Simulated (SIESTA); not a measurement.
MnNiO2 under changes of volume

One of the cells (10.680 Å³/atom); the others are scaled copies at fixed shape and fractional positions:

```
Ni Mn O
1.0
     3.11493    0.00000    0.00000
     0.00000    3.11493    0.00000
     0.00000    0.00000    4.40306
Ni Mn O
1 1 2
Direct
  0.00000 0.00000 0.00000
  0.50000 0.50000 0.50000
  0.00000 0.00000 0.50000
  0.50000 0.50000 0.00000
```

The cell comes from a database or a generator and needn't be the stable form of this composition.

```yaml
Program: SIESTA 5.4.2
Functional: PBEsol
Potentials_or_basis: PseudoDojo 0.4 standard (PBEsol files)
Basis: DZP (energy shift 0.003 Ry; two zetas on semicore shells)
Grid_cutoff: 800 Ry
Energy_shift: 0.003 Ry
k_mesh: 9 × 9 × 6
Occupations: fermi-dirac, width 0.05 eV
Spin: collinear spin, ferromagnetic start
Starting_moments: "[1.0, 4.0, 0.0, 0.0] μB"
```

```tsv
volume (Å³/atom)	energy over the lowest point (meV/atom)	pressure (GPa)	moment (μB per cell)
9.843	0.00	-9.5	4.40
10.052	14.43	-12.3	4.47
10.262	32.07	-14.6	4.54
10.680	33.68	-16.4	6.34
10.890	?	?	?
11.099	81.85	-20.3	6.40
```

Task: What does the run at 10.890 Å³/atom give?

Result: Energy over the lowest point 56.46 meV/atom; pressure -18.4 GPa; moment 6.37 μB per cell.

The energies don't lie on one smooth curve, so no fit is given. 

Energies are extrapolated to zero smearing.

Caveats: short orbitals over semicore shells can move pressures by several GPa; the basis of atomic orbitals isn't converged, which shifts pressures, moduli and gaps; only a ferromagnetic start was run, and an antiferromagnetic order may lie lower in energy.

Run times: 6 timed runs behind this (PBEsol single point; inputs of 4 atoms) took 2.4 to 6.3 min of wall time each (median 3.4 min), on one thread of Arm Neoverse V2. Launch command of the longest: `siesta MnNiO2.fdf > MnNiO2.out 2>&1`. The hosts were shared, so the times are rough.
